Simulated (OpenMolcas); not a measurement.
# Co⁴⁺ among point charges: CASSCF and CASPT2 levels and susceptibility

How does a field of 6 point charges split the states of Co⁴⁺, and what χT follows?

The numbers are computed with OpenMolcas 26.06 (state-averaged CASSCF and CASPT2, spin-orbit coupling by RASSI with atomic mean-field integrals), except any that are marked as measured or tabulated.

## (1) Starting point

```
Species                           : Co⁴⁺ (cobalt, Z = 27, 23 electrons)
Basis                             : ANO-RCC-VTZP [6s5p3d2f1g], 59 functions
Scalar Hamiltonian                : DKH2, point nucleus
Inactive shells                   : 1s 2s 2p 3s 3p
Active space                      : 5 electrons in 5 orbitals (3d)
Some configurations of this space : 3d5
Orbitals                          : optimised for each spin and parity, averaged over all roots
```

The outer shells:

3d5
```
3d [↑ ][↑ ][↑ ][↑ ][↑ ]
```

The ion sits among 6 point charges of -2.2 e arranged as an octahedron (Oh), 2.12 Å from the ion.

The work runs as a chain of OpenMolcas steps in one folder; each step below is one input file. Labels, J, g values, rates, χT and fits are worked out afterwards by a script from the matrices that RASSI stores. The input lists half of the charges; inversion (Group=XYZ) makes the rest.

## (2) GATEWAY and SEWARD: basis and integrals

Input file a.inp:

```
&GATEWAY
Coord
1

Co 0.0 0.0 0.0
Basis=ANO-RCC-VTZP
Group=XYZ
NoMove
AngMom=0.0 0.0 0.0
AMFI
XField
3 Angstrom 0
2.120000 0.000000 0.000000 -2.200000
0.000000 2.120000 0.000000 -2.200000
0.000000 0.000000 2.120000 -2.200000
&SEWARD
```

Run with:

```sh
$ OMP_NUM_THREADS=1 MOLCAS_MEM=1689 MOLCAS_PROJECT=a pymolcas a.inp > a.log
```

Log:

```text
Basis set label: CO.ANO-RCC...6S5P3D2F1G.

      Electronic valence basis set:
      ------------------
      Associated Effective Charge  27.000000 au
      Associated Actual Charge     27.000000 au
      Nuclear Model: Point charge

      Shell  nPrim  nBasis  Cartesian Spherical Contaminant
         s      21       6        X
         p      15       5        X
         d      10       3                 X
         f       6       2                 X
         g       4       1                 X
                  Relativistic Douglas-Kroll-Hess integrals:
                    - DKH order of Hamiltonian: 2
                    - DKH order of Properties : 0
                  Atomic mean-field integrals
```

## (3) CASSCF: sextets of even parity, 1 root

Input file a.inp:

```
&RASSCF
FileOrb=start.orb
Symmetry=1
Spin=6
nActEl=5 0 0
Inactive=3 6
Ras2=5 0
CIRoot=1 1 1
SDav=1
CIMx=300
Iter=120 100
PrWF=0.3
OrbListing=Nothing
MaxOrb=0
>>> COPY $Project.JobIph JOB001
```

start.orb holds the contracted functions of the basis, ordered by shell, or the orbitals of the step before.

Log:

```text
Wave function specifications:
      -----------------------------

      Number of closed shell electrons          18
      Number of electrons in active shells       5
      Max number of holes in RAS1 space          0
      Max nr of electrons in RAS3 space          0
      Number of inactive orbitals                9
      Number of active orbitals                  5
      Number of secondary orbitals              45
      Spin quantum number                      2.5
      State symmetry                             1
Orbital specifications:
      -----------------------

      Symmetry species                           1   2
                                                ag  au
      Frozen orbitals                            0   0
      Inactive orbitals                          3   6
      Active orbitals                            5   0
      RAS1 orbitals                              0   0
      RAS2 orbitals                              5   0
      RAS3 orbitals                              0   0
      Secondary orbitals                        22  23
      Deleted orbitals                           0   0
      Number of basis functions                 30  29
      Number of CSFs                             1
      Number of root(s) required                 1
      Iter CI   SX   CI       RASSCF       Energy    max ROT     max BLB   max BLB  Level Ln srch  Step   QN
          iter iter root      energy       change     param      element    value   shift minimum  type update
 Nr of preliminary CI iterations:   1
      Total energies have been shifted. Add                -1000.00 au
        1   1    9    1  -400.44752229    0.00E+00  -2.20E-01*   5  11 2 -7.19E-01*  0.00   0.00    SX    NO
        2   1    9    1  -401.18170125   -7.34E-01* -2.44E-02    4  10 2  3.41E-01*  0.25   0.00    SX    NO
        3   1    9    1  -401.21668760   -3.50E-02* -2.03E-02    6  12 2 -5.49E-02*  0.11   0.00    SX    NO
        4   1    8    1  -401.22030876   -3.62E-03*  8.26E-03    4  10 2  3.97E-02*  0.17   0.00    SX    NO
        5   1    8    1  -401.22108164   -7.73E-04*  2.72E-03    4  10 2 -1.61E-02*  0.15   0.69    QN   YES
        6   1    6    1  -401.22127732   -1.96E-04* -4.71E-05    3  12 2  1.19E-04*  0.15   1.01    QN   YES
        7   1    5    1  -401.22127735   -3.03E-08* -8.41E-06    4  10 2  2.41E-05   0.15   1.04    QN   YES
        8   1    4    1  -401.22127735   -7.29E-10   1.92E-06    4  12 1 -2.77E-06   0.15   0.88    QN   YES
      Convergence after  8 iterations
        9   1    4    1  -401.22127735   -2.77E-11   1.92E-06    6  12 2 -1.13E-07   0.15   0.88    QN   YES
      Natural orbitals and occupation numbers for root  1
      sym 1:   1.000000   1.000000   1.000000   1.000000   1.000000
::    RASSCF root number  1 Total energy:  -1401.22127735
```

## (4) Reference wave functions, quartets of even parity, 24 roots

Input file a.inp:

```
&RASSCF
FileOrb=start.orb
Symmetry=1
Spin=4
nActEl=5 0 0
Inactive=3 6
Ras2=5 0
CIRoot=24 24 1
SDav=24
CIMx=300
Iter=120 100
PrWF=0.3
OrbListing=Nothing
MaxOrb=0
>>> COPY $Project.JobIph JOB002
```

Run with:

```sh
$ OMP_NUM_THREADS=1 MOLCAS_MEM=1689 MOLCAS_PROJECT=a pymolcas a.inp > a.log
```

Log:

```text
Wave function specifications:
      -----------------------------

      Number of closed shell electrons          18
      Number of electrons in active shells       5
      Max number of holes in RAS1 space          0
      Max nr of electrons in RAS3 space          0
      Number of inactive orbitals                9
      Number of active orbitals                  5
      Number of secondary orbitals              45
      Spin quantum number                      1.5
      State symmetry                             1
Orbital specifications:
      -----------------------

      Symmetry species                           1   2
                                                ag  au
      Frozen orbitals                            0   0
      Inactive orbitals                          3   6
      Active orbitals                            5   0
      RAS1 orbitals                              0   0
      RAS2 orbitals                              5   0
      RAS3 orbitals                              0   0
      Secondary orbitals                        22  23
      Deleted orbitals                           0   0
      Number of basis functions                 30  29
      Number of CSFs                            24
      Number of root(s) required                24
      Iter CI   SX   CI       RASSCF       Energy    max ROT     max BLB   max BLB  Level Ln srch  Step   QN
          iter iter root      energy       change     param      element    value   shift minimum  type update
 Nr of preliminary CI iterations:   1
      Total energies have been shifted. Add                -1000.00 au
        1   1    6    0  -400.97464725    0.00E+00   1.25E-02    8  16 1 -2.59E-02*  0.15   0.00    SX    NO
        2   1    8    0  -400.97596846   -1.32E-03* -3.29E-03    6  10 2 -2.07E-02*  0.12   0.00    SX    NO
        3   1    7    0  -400.97611839   -1.50E-04* -1.93E-03    6  10 2  6.63E-03*  0.14   0.00    SX    NO
        4   1    7    0  -400.97614923   -3.08E-05*  8.49E-04    6  10 2 -3.59E-03*  0.13   0.00    SX    NO
        5   1    7    0  -400.97615595   -6.72E-06*  2.78E-04    6  10 2  1.62E-03*  0.13   0.68    QN   YES
        6   1    4    0  -400.97615787   -1.93E-06* -1.66E-06    6  10 2 -4.63E-06   0.13   1.00    QN   YES
        7   1    3    0  -400.97615787   -5.37E-11   1.78E-07    6  10 2 -1.25E-06   0.13   1.16    QN   YES
      Convergence after  7 iterations
        8   1    3    0  -400.97615787    0.00E+00   1.78E-07    6  10 2 -7.22E-08   0.13   1.16    QN   YES
      Natural orbitals and occupation numbers for root  1
      sym 1:   1.299420   1.118240   0.883563   1.008198   0.690578
      Natural orbitals and occupation numbers for root  2
      sym 1:   1.016570   1.008440   0.601426   1.397084   0.976479
      Natural orbitals and occupation numbers for root  3
      sym 1:   1.101023   1.312388   0.898653   1.012320   0.675617
::    RASSCF root number  1 Total energy:  -1401.02924231
::    RASSCF root number  2 Total energy:  -1401.02924231
::    RASSCF root number  3 Total energy:  -1401.02924231
::    RASSCF root number  4 Total energy:  -1401.02822028
::    RASSCF root number  5 Total energy:  -1401.02822028
::    RASSCF root number  6 Total energy:  -1401.02822028
::    RASSCF root number  7 Total energy:  -1401.02765882
::    RASSCF root number  8 Total energy:  -1401.02765882
::    RASSCF root number  9 Total energy:  -1401.02731062
::    RASSCF root number 10 Total energy:  -1400.99597106
::    RASSCF root number 11 Total energy:  -1400.99597106
::    RASSCF root number 12 Total energy:  -1400.99597106
::    RASSCF root number 13 Total energy:  -1400.98159395
::    RASSCF root number 14 Total energy:  -1400.98159395
::    RASSCF root number 15 Total energy:  -1400.98159395
::    RASSCF root number 16 Total energy:  -1400.98045762
::    RASSCF root number 17 Total energy:  -1400.98045762
::    RASSCF root number 18 Total energy:  -1400.89805023
::    RASSCF root number 19 Total energy:  -1400.89805023
::    RASSCF root number 20 Total energy:  -1400.89805023
::    RASSCF root number 21 Total energy:  -1400.89640889
::    RASSCF root number 22 Total energy:  -1400.89640889
::    RASSCF root number 23 Total energy:  -1400.89640889
::    RASSCF root number 24 Total energy:  -1400.89578528
```

## (5) CASSCF: doublets of even parity, 75 roots

Input file a.inp:

```
&RASSCF
FileOrb=start.orb
Symmetry=1
Spin=2
nActEl=5 0 0
Inactive=3 6
Ras2=5 0
CIRoot=75 75 1
SDav=75
CIMx=300
Iter=120 100
PrWF=0.3
OrbListing=Nothing
MaxOrb=0
>>> COPY $Project.JobIph JOB003
```

Run with:

```sh
$ OMP_NUM_THREADS=1 MOLCAS_MEM=1689 MOLCAS_PROJECT=a pymolcas a.inp > a.log
```

Log:

```text
Wave function specifications:
      -----------------------------

      Number of closed shell electrons          18
      Number of electrons in active shells       5
      Max number of holes in RAS1 space          0
      Max nr of electrons in RAS3 space          0
      Number of inactive orbitals                9
      Number of active orbitals                  5
      Number of secondary orbitals              45
      Spin quantum number                      0.5
      State symmetry                             1
Orbital specifications:
      -----------------------

      Symmetry species                           1   2
                                                ag  au
      Frozen orbitals                            0   0
      Inactive orbitals                          3   6
      Active orbitals                            5   0
      RAS1 orbitals                              0   0
      RAS2 orbitals                              5   0
      RAS3 orbitals                              0   0
      Secondary orbitals                        22  23
      Deleted orbitals                           0   0
      Number of basis functions                 30  29
      Number of CSFs                            75
      Number of root(s) required                75
      Iter CI   SX   CI       RASSCF       Energy    max ROT     max BLB   max BLB  Level Ln srch  Step   QN
          iter iter root      energy       change     param      element    value   shift minimum  type update
 Nr of preliminary CI iterations:   1
      Total energies have been shifted. Add                -1000.00 au
        1   1    7    0  -400.82999497    0.00E+00   7.49E-03    8  16 1 -1.55E-02*  0.13   0.00    SX    NO
        2   1    8    0  -400.83046981   -4.75E-04* -2.06E-03    6  10 2 -1.27E-02*  0.11   0.00    SX    NO
        3   1    7    0  -400.83052642   -5.66E-05* -1.21E-03    6  10 2  4.20E-03*  0.12   0.00    SX    NO
        4   1    7    0  -400.83053851   -1.21E-05*  5.45E-04    6  10 2 -2.30E-03*  0.12   0.00    SX    NO
        5   1    7    0  -400.83054125   -2.74E-06*  1.80E-04    6  10 2  1.06E-03*  0.12   0.68    QN   YES
        6   1    4    0  -400.83054207   -8.22E-07*  8.45E-07    6  10 2 -3.14E-06   0.12   1.00    QN   YES
        7   1    2    0  -400.83054207   -2.05E-11  -1.01E-07    6  10 2 -7.06E-07   0.12   1.08    QN   YES
      Convergence after  7 iterations
        8   1    2    0  -400.83054207   -2.27E-13  -1.01E-07    6  13 2 -1.95E-07   0.12   1.08    QN   YES
      Natural orbitals and occupation numbers for root  1
      sym 1:   0.737392   1.050658   1.215573   1.214591   0.781786
      Natural orbitals and occupation numbers for root  2
      sym 1:   0.768510   1.224572   1.236329   1.029712   0.740878
      Natural orbitals and occupation numbers for root  3
      sym 1:   1.225124   0.768064   1.029004   1.236808   0.741000
::    RASSCF root number  1 Total energy:  -1400.94731211
::    RASSCF root number  2 Total energy:  -1400.94731211
::    RASSCF root number  3 Total energy:  -1400.94731211
::    RASSCF root number  4 Total energy:  -1400.94686977
::    RASSCF root number  5 Total energy:  -1400.94632367
::    RASSCF root number  6 Total energy:  -1400.94632367
::    RASSCF root number  7 Total energy:  -1400.94632367
::    RASSCF root number  8 Total energy:  -1400.94631641
::    RASSCF root number  9 Total energy:  -1400.94631641
::    RASSCF root number 10 Total energy:  -1400.94631641
::    RASSCF root number 11 Total energy:  -1400.94606651
::    RASSCF root number 12 Total energy:  -1400.94606651
::    RASSCF root number 13 Total energy:  -1400.94530197
::    RASSCF root number 14 Total energy:  -1400.91334216
::    RASSCF root number 15 Total energy:  -1400.91334216
::    RASSCF root number 16 Total energy:  -1400.91334216
::    RASSCF root number 17 Total energy:  -1400.90916947
::    RASSCF root number 18 Total energy:  -1400.90916947
::    RASSCF root number 19 Total energy:  -1400.90255716
::    RASSCF root number 20 Total energy:  -1400.90255716
::    RASSCF root number 21 Total energy:  -1400.90255716
::    RASSCF root number 22 Total energy:  -1400.90189507
::    RASSCF root number 23 Total energy:  -1400.89894813
::    RASSCF root number 24 Total energy:  -1400.89894813
::    RASSCF root number 25 Total energy:  -1400.89894813
::    RASSCF root number 26 Total energy:  -1400.88342783
::    RASSCF root number 27 Total energy:  -1400.88342783
::    RASSCF root number 28 Total energy:  -1400.88342783
::    RASSCF root number 29 Total energy:  -1400.88265359
::    RASSCF root number 30 Total energy:  -1400.88265359
```

(Part 1 of 2 ends here.)

Of two timed runs behind this, the shorter needed 9.9 s of wall time and the longer 20 s, on one thread of Arm Neoverse V2. The hosts were shared, so the times are rough.
